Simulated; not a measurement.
# LiHg3S2: from a guess to a relaxed structure

Where does this trial cell of LiHg3S2 go when cell and atoms are let free?

Computed with an electronic-structure code (DFT PBE, scalar-relativistic, plane waves, PAW, unless a step's input says otherwise).

### 1 Starting point

It takes space group P6/mmm (No. 191, hexagonal). Conventional cell: a = 6.496 Å, b = 6.496 Å, c = 3.764 Å, α = 90.00°, β = 90.00°, γ = 120.00°. Li (site symmetry 6/mmm) has 6 S at 3.75 Å and 12 Hg at 3.75 Å and 2 Li at 3.76 Å as nearest neighbours. Hg (site symmetry mmm) is surrounded by 4 S at 2.66 Å. S (site symmetry -6m2) has 6 Hg at 2.66 Å and 3 Li at 3.75 Å as nearest neighbours.

Structure file:

```cif
data_structure
_symmetry_space_group_name_H-M 'P6/mmm'
_symmetry_Int_Tables_number 191
_cell_length_a 6.4958
_cell_length_b 6.4958
_cell_length_c 3.7638
_cell_angle_alpha 90.000
_cell_angle_beta 90.000
_cell_angle_gamma 120.000
_cell_volume 137.54
loop_
_atom_site_label
_atom_site_type_symbol
_atom_site_symmetry_multiplicity
_atom_site_Wyckoff_symbol
_atom_site_fract_x
_atom_site_fract_y
_atom_site_fract_z
_atom_site_occupancy
Li1 Li 1 a 0.00000 0.00000 0.00000 1
Hg1 Hg 3 g 0.50000 0.00000 0.50000 1
S1 S 2 c 0.66667 0.33333 0.00000 1
```

A structure generator made this guess: species swapped into a database cell of YB2Ir3 (P6/mmm, No. 191), with Li on the Y sites, S on the B sites and Hg on the Ir sites. The dimensions are guesses.

### 2 A first look at the guess

Contents of input.yaml:

```yaml
crystal:
  lattice:
    - [6.49582135, 0.0, 0.0]
    - [-3.24791068, 5.62554631, 0.0]
    - [0.0, 0.0, 3.76382268]
  atoms:
    - { symbol: Li, position: [0.0, 0.0, 0.0] }
    - { symbol: Hg, position: [0.5, 0.0, 0.5] }
    - { symbol: Hg, position: [0.0, 0.5, 0.5] }
    - { symbol: Hg, position: [0.5, 0.5, 0.5] }
    - { symbol: S, position: [0.66666667, 0.33333333, 0.0] }
    - { symbol: S, position: [0.33333333, 0.66666667, 0.0] }
basis:
  ecutwfc: 420
kpoints:
  mp_grid: { grid: [3, 3, 4] }
hamiltonian:
  xc: pbe
scf:
  occupations: { method: gaussian, width: 0.1 }
  lower_state_search: "off"
output:
  forces: true
  stress: true
  eigenvalues: true
```

Run with:

```console
$ dft run input.yaml --threads 1 --pin off --max-ram 2048MiB --backend cpu --events-out ev --progress --plain --runs-dir out
```

The program printed, cut to the lines that bear on the results:

```text
Warning: RAYON_NUM_THREADS=1 ignored (pool sized by the plan → 1); use --threads N
[...]
Pseudopotentials: kind: paw
Pseudopotential: Li, paw, valence charge 3, recommended cutoff 420 eV (normal), Li.paw
Pseudopotential: Hg, paw, valence charge 20, recommended cutoff 420 eV (normal), Hg.paw
Pseudopotential: S, paw, valence charge 6, recommended cutoff 420 eV (normal), S.paw
Functional definition: PBE
[...]
Crystal: 6 atoms, lattice volume = 137.540 Å³
Basis set: ecut = 420 eV, 2737 PW (Γ), exchange–correlation on 90×90×54 points (8 copies of the dense FFT grid, shifted against one another)
Bands: 45, of which v1, the nominal top of the filled ones, is band 38 counted from 1 (37 counted from 0)
Symmetry: 24 space group operations
Space group: P6/mmm (ITA 191), of the structure as read, at distance tolerance 5.2e-5 Å
k-points: 9 of 36
[...]
SCF iter   1: F=—  HF=-43447.339917 eV  |F-HF|=—  |Δ(HF+E_count)|=         —  Δρ=5.52e-3  dr2=1.97e-1  ethr=1.77e-3  ⟨swp⟩=7.7  Hψ=1549  notcnv=0
[...]
SCF iter   9: F=-43447.310250 eV  HF=-43447.310250 eV  |F-HF|=2.26e-9  |Δ(HF+E_count)|=   4.75e-9  Δρ=1.35e-6  dr2=3.44e-9  ethr=1.33e-10  ⟨swp⟩=9.8  Hψ=1675  notcnv=0
[...]
SCF converged after 9 iterations
Free energy (F): -43447.310250 eV
[...]
E sigma→0 (E₀):  -43447.289742 eV
Entropy (-TS):   -0.041018 eV (-6.836 meV/atom)
Fermi energy:    10.153333 eV
[...]
--- Forces (eV/Å), atoms counted from 1 ---
  atom   1  Li     0.00000000     0.00000000     0.00000000
  atom   2  Hg     0.00000000     0.00000000     0.00000000
  atom   3  Hg    -0.00000000     0.00000000     0.00000000
  atom   4  Hg     0.00000000     0.00000000     0.00000000
  atom   5  S     -0.00000000    -0.00000000     0.00000000
  atom   6  S     -0.00000000     0.00000000    -0.00000000
[...]
--- Stress (GPa, compression-positive) ---
        6.640090      -0.000000       0.000000
       -0.000000       6.640090      -0.000000
        0.000000      -0.000000      12.749031
  P = ⅓ Tr σ = 8.6764 GPa (86.764 kbar)
--- Band table (eV; the first three rows and the last of 9) ---
[...]
```

Wall time 5.1 s (1 thread of Intel Xeon Platinum 8259CL at 2.50GHz (Skylake/Cascade Lake), shared host); peak memory 0.53 GiB.

Read-out: pressure 8.7 GPa, largest force 0.00 eV/Å, gap on this mesh none (metal). A guess like this is first relaxed loosely on the coarse mesh.

### 3 Rough relaxation on the coarse mesh

input.yaml: that of step 2 with these lines changed.

```diff
@@ -25 +25,6 @@
   eigenvalues: true
+relax:
+  adjacent_minimum: "off"
+  f_tol: 0.04
+  max_steps: 70
+  cell: { stress_tol: 0.4 }
```

Run with:

```console
$ dft run input.yaml --threads 1 --pin off --max-ram 2048MiB --backend cpu --events-out ev --progress --plain --runs-dir out
```

The program printed:

```text
Warning: RAYON_NUM_THREADS=1 ignored (pool sized by the plan → 1); use --threads N
Engine: dft, x86_64-unknown-linux-gnu
[... 5 set-up lines as earlier in the session ...]
  parameter kappa = 0.804
  parameter beta = 0.06672455060314922
  exchange = pbe_x(kappa = kappa, mu = beta*pi^2/3)
  correlation = pbe_c(beta = beta)
Crystal: 6 atoms, lattice volume = 137.540 Å³
Basis set: ecut = 420 eV, 2737 PW (Γ), exchange–correlation on 90×90×54 points (8 copies of the dense FFT grid, shifted against one another)
Bands: 45, of which v1, the nominal top of the filled ones, is band 38 counted from 1 (37 counted from 0)
[... 2 set-up lines as earlier in the session ...]
k-points: 9 of 36
Non-local potential: Li, projectors of the file, l = 0: 3, l = 1: 2, l = 2: 1
Non-local potential: Hg, projectors of the file, l = 0: 3, l = 1: 2, l = 2: 2, l = 3: 1
Non-local potential: S, projectors of the file, l = 0: 2, l = 1: 2, l = 2: 2
PAW form: soft (Blöchl's): semilocal exchange-correlation on the pseudo side does not see the compensation charge
PAW one-centre angular grid: Li, 110 points (default); XC on 64 Gauss nodes
PAW one-centre angular grid: Hg, 590 points (default); XC on 64 Gauss nodes
PAW one-centre angular grid: S, 110 points (default); XC on 64 Gauss nodes
Initial density: superposition of atomic densities (neutral atoms: chi_scale 0, normalization atom), corrected by the library's trained network
Initial wavefunctions: pseudopotential atomic-orbital guess
Functional: x = pbe(κ = 0.804, μ = 0.2195149727645171), c = pbe(β = 0.06672455060314922)
SCF iter   1: F=—  HF=-43447.339917 eV  |F-HF|=—  |Δ(HF+E_count)|=         —  Δρ=5.52e-3  dr2=1.97e-1  ethr=1.77e-3  ⟨swp⟩=7.7  Hψ=1549  notcnv=0
preconditioner: auto → LDOS  [metal: Δε(μ)=0.061 eV  Ē_g=9.565 eV  σ=0.100 eV  W_gap=0.33  n_scr=32 (ndim 8)  ℏωp=22.2 eV  f_vac=0.124  D(μ)=7.36/eV (n_scr^D=68)  β→1.0]
SCF iter   2: F=—  HF=-43447.308214 eV  |F-HF|=—  |Δ(HF+E_count)|=   3.17e-2  Δρ=2.47e-3  dr2=1.93e-2  ethr=2.63e-4  ⟨swp⟩=2.0  Hψ=508  notcnv=0  defer=17
SCF iter   3: F=—  HF=-43447.311859 eV  |F-HF|=—  |Δ(HF+E_count)|=   3.64e-3  Δρ=1.72e-3  dr2=1.84e-2  ethr=2.57e-5  ⟨swp⟩=2.9  Hψ=587  notcnv=0  defer=17
SCF iter   4: F=—  HF=-43447.310378 eV  |F-HF|=—  |Δ(HF+E_count)|=   1.48e-3  Δρ=9.20e-4  dr2=1.66e-3  ethr=2.46e-5  ⟨swp⟩=2.6  Hψ=580  notcnv=0  defer=17
SCF iter   5: F=—  HF=-43447.310200 eV  |F-HF|=—  |Δ(HF+E_count)|=   1.78e-4  Δρ=3.78e-4  dr2=2.21e-4  ethr=2.21e-6  ⟨swp⟩=2.3  Hψ=688  notcnv=0  defer=17
SCF iter   6: F=—  HF=-43447.310179 eV  |F-HF|=—  |Δ(HF+E_count)|=   2.14e-5  Δρ=7.62e-5  dr2=1.58e-5  ethr=2.95e-7  ⟨swp⟩=2.0  Hψ=588  notcnv=0  defer=17
SCF iter   7: F=—  HF=-43447.310251 eV  |F-HF|=—  |Δ(HF+E_count)|=   7.21e-5  Δρ=2.83e-5  dr2=2.61e-6  ethr=2.10e-8  ⟨swp⟩=2.1  Hψ=487  notcnv=0  defer=15
SCF iter   8: F=—  HF=-43447.310250 eV  |F-HF|=—  |Δ(HF+E_count)|=   4.38e-7  Δρ=1.09e-5  dr2=2.91e-7  ethr=3.48e-9  ⟨swp⟩=2.0  Hψ=478  notcnv=0  defer=15
SCF iter   9: F=-43447.310250 eV  HF=-43447.310250 eV  |F-HF|=2.27e-9  |Δ(HF+E_count)|=   4.86e-9  Δρ=1.35e-6  dr2=3.43e-9  ethr=1.33e-10  ⟨swp⟩=9.8  Hψ=1672  notcnv=0
SCF 1 converged in 9 iterations: F = -43447.310250 eV  dr2 = 3.43e-9
relax step   1: F+E_penalty+E_count = -43447.31025041 eV  Δ(F+E_penalty+E_count) = +0.000e0 eV  max|allowed force component| = 1.850e-17 eV/Å  Δτ_max = 0.0000 Å  P = +8.676 GPa  Ω = 137.540 Å³  (9 SCF iters, dr2 threshold 1.00e-7 eV, accepted)
Crystal: 6 atoms, lattice volume = 151.654 Å³
Basis set: ecut = 420 eV, 2965 PW (Γ), exchange–correlation on 90×90×54 points (8 copies of the dense FFT grid, shifted against one another)
Initial density: handed on by an earlier stage of this run
Initial wavefunctions: those handed on with the density
iter 1 solved again at ethr=3.77e-4 eV; its pass at ethr=3.10e-3 eV (dr2=2.82e-1 eV) is discarded
SCF iter   1: F=—  HF=-43447.908072 eV  |F-HF|=—  |Δ(HF+E_count)|=         —  Δρ=6.52e-3  dr2=2.86e-1  ethr=3.77e-4  ⟨swp⟩=1.0  Hψ=1785  notcnv=0
preconditioner: auto → LDOS  [metal: Δε(μ)=0.028 eV  Ē_g=9.302 eV  σ=0.100 eV  W_gap=0.15  n_scr=32 (ndim 8)  ℏωp=21.1 eV  f_vac=0.089  D(μ)=4.78/eV (n_scr^D=32)  β→1.0]
SCF iter   2: F=—  HF=-43447.843298 eV  |F-HF|=—  |Δ(HF+E_count)|=   6.48e-2  Δρ=2.75e-3  dr2=3.27e-2  ethr=3.77e-4  ⟨swp⟩=2.1  Hψ=465  notcnv=0
SCF iter   3: F=—  HF=-43447.842168 eV  |F-HF|=—  |Δ(HF+E_count)|=   1.13e-3  Δρ=2.62e-3  dr2=1.54e-2  ethr=4.36e-5  ⟨swp⟩=2.4  Hψ=746  notcnv=0
SCF iter   4: F=—  HF=-43447.838949 eV  |F-HF|=—  |Δ(HF+E_count)|=   3.22e-3  Δρ=6.49e-4  dr2=8.92e-4  ethr=2.05e-5  ⟨swp⟩=2.2  Hψ=671  notcnv=0
SCF iter   5: F=—  HF=-43447.839109 eV  |F-HF|=—  |Δ(HF+E_count)|=   1.60e-4  Δρ=1.68e-4  dr2=9.96e-5  ethr=1.19e-6  ⟨swp⟩=2.0  Hψ=619  notcnv=0
SCF iter   6: F=—  HF=-43447.839204 eV  |F-HF|=—  |Δ(HF+E_count)|=   9.50e-5  Δρ=3.25e-5  dr2=2.76e-6  ethr=1.33e-7  ⟨swp⟩=2.0  Hψ=521  notcnv=0
SCF iter   7: F=-43447.839204 eV  HF=-43447.839204 eV  |F-HF|=1.69e-7  |Δ(HF+E_count)|=   6.46e-8  Δρ=1.02e-5  dr2=3.56e-7  ethr=8.00e-10  ⟨swp⟩=7.9  Hψ=1638  notcnv=0
SCF 2 converged in 7 iterations: F = -43447.839204 eV  dr2 = 3.56e-7
relax step   2: F+E_penalty+E_count = -43447.83920373 eV  Δ(F+E_penalty+E_count) = -5.290e-1 eV  max|allowed force component| = 3.161e-17 eV/Å  Δτ_max = 0.0000 Å  P = +2.553 GPa  Ω = 151.654 Å³  energy of the carried Pulay correction = -2.727e-3 eV  (7 SCF iters, dr2 threshold 6.00e-7 eV, accepted)
Crystal: 6 atoms, lattice volume = 157.089 Å³
Basis set: ecut = 420 eV, 3061 PW (Γ), exchange–correlation on 90×90×54 points (8 copies of the dense FFT grid, shifted against one another)
iter 1 solved again at ethr=1.04e-4 eV; its pass at ethr=3.10e-3 eV (dr2=7.84e-2 eV) is discarded
SCF iter   1: F=—  HF=-43447.983127 eV  |F-HF|=—  |Δ(HF+E_count)|=         —  Δρ=3.60e-3  dr2=7.79e-2  ethr=1.04e-4  ⟨swp⟩=1.0  Hψ=1787  notcnv=0
preconditioner: auto → LDOS  [metal: Δε(μ)=0.112 eV  Ē_g=9.015 eV  σ=0.100 eV  W_gap=0.47  n_scr=32 (ndim 8)  ℏωp=20.7 eV  f_vac=0.160  D(μ)=4.41/eV (n_scr^D=32)  β→1.0]
SCF iter   2: F=—  HF=-43447.965678 eV  |F-HF|=—  |Δ(HF+E_count)|=   1.74e-2  Δρ=1.48e-3  dr2=1.53e-2  ethr=1.04e-4  ⟨swp⟩=1.8  Hψ=420  notcnv=0
SCF iter   3: F=—  HF=-43447.964191 eV  |F-HF|=—  |Δ(HF+E_count)|=   1.49e-3  Δρ=1.17e-3  dr2=4.20e-3  ethr=2.04e-5  ⟨swp⟩=2.6  Hψ=616  notcnv=0
SCF iter   4: F=—  HF=-43447.963744 eV  |F-HF|=—  |Δ(HF+E_count)|=   4.47e-4  Δρ=6.27e-4  dr2=6.74e-4  ethr=5.60e-6  ⟨swp⟩=2.1  Hψ=637  notcnv=0
SCF iter   5: F=—  HF=-43447.963681 eV  |F-HF|=—  |Δ(HF+E_count)|=   6.27e-5  Δρ=1.35e-4  dr2=5.71e-5  ethr=8.99e-7  ⟨swp⟩=2.1  Hψ=733  notcnv=0
SCF iter   6: F=—  HF=-43447.963691 eV  |F-HF|=—  |Δ(HF+E_count)|=   9.93e-6  Δρ=2.22e-5  dr2=1.39e-6  ethr=7.61e-8  ⟨swp⟩=2.0  Hψ=550  notcnv=0
SCF iter   7: F=-43447.963691 eV  HF=-43447.963691 eV  |F-HF|=2.09e-8  |Δ(HF+E_count)|=   3.97e-7  Δρ=6.28e-6  dr2=1.42e-7  ethr=8.00e-10  ⟨swp⟩=6.6  Hψ=1624  notcnv=0
SCF 3 converged in 7 iterations: F = -43447.963691 eV  dr2 = 1.42e-7
relax step   3: F+E_penalty+E_count = -43447.96369125 eV  Δ(F+E_penalty+E_count) = -1.245e-1 eV  max|allowed force component| = 3.315e-17 eV/Å  Δτ_max = 0.0000 Å  P = +0.555 GPa  Ω = 157.089 Å³  energy of the carried Pulay correction = -3.747e-3 eV  (7 SCF iters, dr2 threshold 6.00e-7 eV, accepted)
[... 11 lines left out ...]
relax step   4: F+E_penalty+E_count = -43448.02010825 eV  Δ(F+E_penalty+E_count) = -5.642e-2 eV  max|allowed force component| = 2.190e-16 eV/Å  Δτ_max = 0.0000 Å  P = -0.398 GPa  Ω = 158.129 Å³  energy of the carried Pulay correction = -3.994e-3 eV  (6 SCF iters, dr2 threshold 6.00e-7 eV, accepted)
[... 10 lines left out ...]
relax step   5: F+E_penalty+E_count = -43448.02039104 eV  Δ(F+E_penalty+E_count) = -2.828e-4 eV  max|allowed force component| = 7.093e-17 eV/Å  Δτ_max = 0.0000 Å  P = -1.027 GPa  Ω = 155.335 Å³  energy of the carried Pulay correction = -3.580e-3 eV  (5 SCF iters, dr2 threshold 6.00e-7 eV, rejected (line search))
[... 11 lines left out ...]
relax step   6: F+E_penalty+E_count = -43448.04268020 eV  Δ(F+E_penalty+E_count) = -2.257e-2 eV  max|allowed force component| = 4.472e-17 eV/Å  Δτ_max = 0.0000 Å  P = -0.332 GPa  Ω = 155.386 Å³  energy of the carried Pulay correction = -3.547e-3 eV  (7 SCF iters, accepted)
[... 12 lines left out ...]
relax step   7: F+E_penalty+E_count = -43448.06220591 eV  Δ(F+E_penalty+E_count) = -1.953e-2 eV  max|allowed force component| = 5.397e-17 eV/Å  Δτ_max = 0.0000 Å  P = -0.086 GPa  Ω = 155.386 Å³  stress off target by 4.33e-1 GPa  SCF on the basis re-selected at this cell (its energy is not comparable with the rows above)  (7 SCF iters)
[... 12 lines left out ...]
relax step   8: F+E_penalty+E_count = -43448.06880323 eV  Δ(F+E_penalty+E_count) = -6.597e-3 eV  max|allowed force component| = 2.421e-16 eV/Å  Δτ_max = 0.0000 Å  P = +0.045 GPa  Ω = 153.648 Å³  energy of the carried Pulay correction = +2.681e-4 eV  (6 SCF iters, dr2 threshold 4.69e-7 eV, accepted)
iter 1 solved again at ethr=7.78e-8 eV; its pass at ethr=3.10e-3 eV (dr2=5.84e-5 eV) is discarded
SCF iter   1: F=—  HF=-43448.068388 eV  |F-HF|=—  |Δ(HF+E_count)|=         —  Δρ=5.36e-5  dr2=3.30e-7  ethr=7.78e-8  ⟨swp⟩=3.0  Hψ=2522  notcnv=0
preconditioner: auto → LDOS  [insulator: Δε(μ)=0.326 eV  Ē_g=8.916 eV  σ=0.100 eV  W_gap=0.80  n_scr=32 (ndim 8)  ℏωp=21.0 eV  f_vac=0.163  D(μ)=3.44/eV (n_scr^D=26)  ε∞_Penn≈6.5  β→1.0]
SCF iter   2: F=—  HF=-43448.068508 eV  |F-HF|=—  |Δ(HF+E_count)|=   1.19e-4  Δρ=7.32e-6  dr2=5.26e-8  ethr=4.39e-10  ⟨swp⟩=2.0  Hψ=747  notcnv=0
SCF iter   3: F=—  HF=-43448.068508 eV  |F-HF|=—  |Δ(HF+E_count)|=   2.82e-8  Δρ=3.14e-6  dr2=1.31e-8  ethr=7.01e-11  ⟨swp⟩=2.0  Hψ=740  notcnv=0
SCF iter   4: F=-43448.068508 eV  HF=-43448.068508 eV  |F-HF|=5.09e-11  |Δ(HF+E_count)|=   1.12e-8  Δρ=7.47e-7  dr2=8.50e-10  ethr=5.12e-12  ⟨swp⟩=6.3  Hψ=1568  notcnv=0
SCF 9 converged in 4 iterations: F = -43448.068508 eV  dr2 = 8.50e-10
relax step   9: F+E_penalty+E_count = -43448.06850757 eV  Δ(F+E_penalty+E_count) = +2.957e-4 eV  max|allowed force component| = 1.866e-16 eV/Å  Δτ_max = 0.0000 Å  P = +0.046 GPa  Ω = 153.648 Å³  stress off target by 1.55e-1 GPa  SCF on the basis re-selected at this cell (its energy is not comparable with the rows above)  (4 SCF iters)
basis re-selected at this cell: Δ(F+E_penalty+E_count) = +2.957e-4 eV, ΔP = +0.002 GPa vs the last step (what re-selecting the basis moved, of the pressure what is left beyond the Pulay correction that the steps carried, after the strain that the cell walked since its last selection, with what the two solves' SCF thresholds leave and, on support functions, any second-order correction that the steps lacked; it is no measure of the basis error at this ecutwfc). This SCF's stress stands 1.55e-1 GPa from its target on what of the cell is left free (relax.cell.stress_tol is 4.00e-1 GPa) and its largest allowed force component is 1.87e-16 eV/Å (relax.f_tol is 4.00e-2 eV/Å): within both
SCF converged after 4 iterations
Free energy (F): -43448.068508 eV
Harris-Foulkes:  -43448.068508 eV  (|F-HF|=5.09e-11)
Internal energy: -43448.051324 eV  (E = F + TS)
E sigma→0 (E₀):  -43448.059916 eV
Entropy (-TS):   -0.017184 eV (-2.864 meV/atom)
Fermi energy:    8.377508 eV
--- Per-component energies (eV) ---
  E_band       = -1594.973235
  E_kinetic    = 2040.473969
  E_local      = -11432.478463  (includes V_loc(G=0)·N_el)
  E_nonlocal   = 242.706934
  E_hartree    = 4937.261086
  E_xc         = -863.317521
  E_vxc        = -971.694397  (∫ρ·V_xc dr)
  E_paw        = -31055.335684  (= ΣΔE_a)
  E_vpaw       = -1348.502862  (= ΣTr[D̂ρ^β])
  E_aug_tail   = 0.002848  (compensation charges beyond the density's cutoff)
  E_ewald      = -7317.364492
  E_smearing   = -0.017184  (= −TS)
  E_closure    = 0.000000  (closes the sum)
  Σ components = -43448.068508   (vs F -43448.068508, Δ=0.00e0)
--- Forces (eV/Å), atoms counted from 1 ---
  atom   1  Li     0.00000000    -0.00000000     0.00000000
  atom   2  Hg     0.00000000    -0.00000000     0.00000000
  atom   3  Hg     0.00000000     0.00000000     0.00000000
  atom   4  Hg     0.00000000    -0.00000000     0.00000000
  atom   5  S     -0.00000000    -0.00000000    -0.00000000
  atom   6  S      0.00000000     0.00000000     0.00000000
  max |Σ_I F_I| component: 1.85e-17 eV/Å
--- Stress (GPa, compression-positive) ---
       -0.007953      -0.000000       0.000000
       -0.000000      -0.007953       0.000000
       -0.000000       0.000000       0.154896
  P = ⅓ Tr σ = 0.0463 GPa (0.463 kbar)
--- Band table (eV; the first three rows and the last of 9) ---
  k-point 0: bands = ["-106.3888", "-106.3881", "-106.3881", "-54.8922", "-54.8922", "-54.8805", "-54.8567", "-54.8285", "-54.8285", "-54.8012", "-54.7985", "-54.7985", "-40.7109", "-4.8887", "-3.8974", "0.4829", "0.6249", "0.8907", "0.8907", "1.3674", "1.4178", "1.4178", "1.5216", "1.5216", "1.9999", "2.0357", "2.0357", "2.0427", "2.0427", "2.5894", "4.5604", "4.7132", "4.7422", "4.7422", "5.7606", "5.7606", "7.8620", "9.5305", "10.1621", "10.1621", "10.2837", "10.3860", "10.3860", "13.1802", "13.3003"]
  k-point 1: bands = ["-106.3888", "-106.3881", "-106.3881", "-54.8922", "-54.8922", "-54.8805", "-54.8567", "-54.8285", "-54.8285", "-54.8013", "-54.7986", "-54.7986", "-40.7109", "-4.6467", "-4.0199", "0.3244", "0.9297", "0.9297", "1.1169", "1.3626", "1.3855", "1.3855", "1.6598", "1.6598", "1.9853", "1.9958", "1.9958", "2.0672", "2.0672", "2.4988", "2.5898", "4.7773", "4.7773", "5.6952", "6.3812", "6.3812", "7.5366", "8.4503", "8.4503", "10.0528", "10.0528", "10.6775", "11.7921", "11.9255", "13.4471"]
  k-point 2: bands = ["-106.3888", "-106.3881", "-106.3881", "-54.8922", "-54.8922", "-54.8805", "-54.8566", "-54.8285", "-54.8285", "-54.8013", "-54.7986", "-54.7986", "-40.7109", "-4.3504", "-4.1296", "-0.2065", "0.9559", "0.9559", "1.2616", "1.2616", "1.3512", "1.8828", "1.8828", "1.9560", "1.9560", "1.9707", "1.9904", "2.1779", "2.1990", "2.1990", "2.5902", "3.9728", "4.8519", "4.8519", "7.1264", "7.1264", "7.2563", "7.2563", "9.4620", "9.4620", "9.6469", "9.6806", "12.2611", "12.9217", "12.9217"]
  k-point 8: bands = ["-106.3885", "-106.3885", "-106.3881", "-54.8911", "-54.8862", "-54.8862", "-54.8427", "-54.8427", "-54.8296", "-54.8000", "-54.8000", "-54.7987", "-40.7109", "-4.2352", "-4.2352", "0.8303", "0.8303", "1.1788", "1.4283", "1.5262", "1.5262", "1.5753", "1.5753", "1.6918", "1.8292", "1.9187", "1.9187", "1.9877", "1.9877", "2.1313", "2.6035", "2.6035", "4.7960", "5.4957", "6.0478", "6.0478", "7.5689", "8.7823", "8.7823", "10.1615", "11.0511", "12.5894", "12.5894", "12.8682", "12.8682"]
--- Relaxed structure (7 steps of the walk, 6 accepted, 2 SCFs on fresh bases) ---
  F+E_penalty+E_count = -43448.06850757 eV   max|allowed force component| = 1.866e-16 eV/Å   (the final SCF, on the basis selected at the relaxed cell)
  cell:  # Å, volume = 153.6481 Å³
    - [6.3365598412475865, 2.815975396979433e-9, 1.796477311152049e-17]
    - [-3.168279923062499, 5.487621793712712, -8.982386562674221e-18]
    - [1.040918720208385e-17, -2.750090249623057e-33, 4.41864806359788]
  atoms:
    - { symbol: Li, position: [-3.8248772745763664e-35, -1.283828608954554e-34, -7.106877576224784e-37] }
    - { symbol: Hg, position: [0.5, 4.214812164080155e-28, 0.5] }
    - { symbol: Hg, position: [-8.213594963354496e-19, 0.5000000000000001, 0.5] }
    - { symbol: Hg, position: [0.49999999999999994, 0.5, 0.5] }
    - { symbol: S, position: [0.6666666666666665, 0.3333333333333333, 0.0] }
    - { symbol: S, position: [0.3333333333333332, 0.6666666666666665, -4.662579096542975e-35] }
```

Run time: 40 s. Hardware: 1 thread of Intel Xeon Platinum 8259CL at 2.50GHz (Skylake/Cascade Lake), shared host; peak memory 0.57 GiB.

The steps of the relaxation:

```csv
step,energy from step 1 (eV/cell),largest force component (eV/Å),pressure (GPa),volume (Å³)
1,0.0000,0.0000,8.68,137.54
2,-0.5290,0.0000,2.55,151.65
3,-0.6534,0.0000,0.55,157.09
4,-0.7099,0.0000,-0.40,158.13
5,-0.7101,0.0000,-1.03,155.33
6,-0.7324,0.0000,-0.33,155.39
7,-0.7520,0.0000,-0.09,155.39
8,-0.7586,0.0000,0.04,153.65
9,-0.7583,0.0000,0.05,153.65
```

Step 1 is the start. Steps 7, 9 each repeat the geometry before them on a plane-wave basis chosen anew, so the energy can jump there without any move. Step 5 was tried and not accepted.

|  | before | after | change |
| --- | --- | --- | --- |
| a (Å) | 6.496 | 6.337 | -2.5 % |
| b (Å) | 6.496 | 6.337 | -2.5 % |
| c (Å) | 3.764 | 4.419 | +17.4 % |
| volume (Å³/atom) | 22.92 | 25.61 | +11.7 % |
| shortest distance (Å) | 2.657 | 2.868 | +8.0 % |
| space group (0.01 Å) | P6/mmm | P6/mmm | same |

The run keeps the 24 symmetry operations of the start, so it could not have lowered the symmetry.

(Part 1 of 2 ends here.)
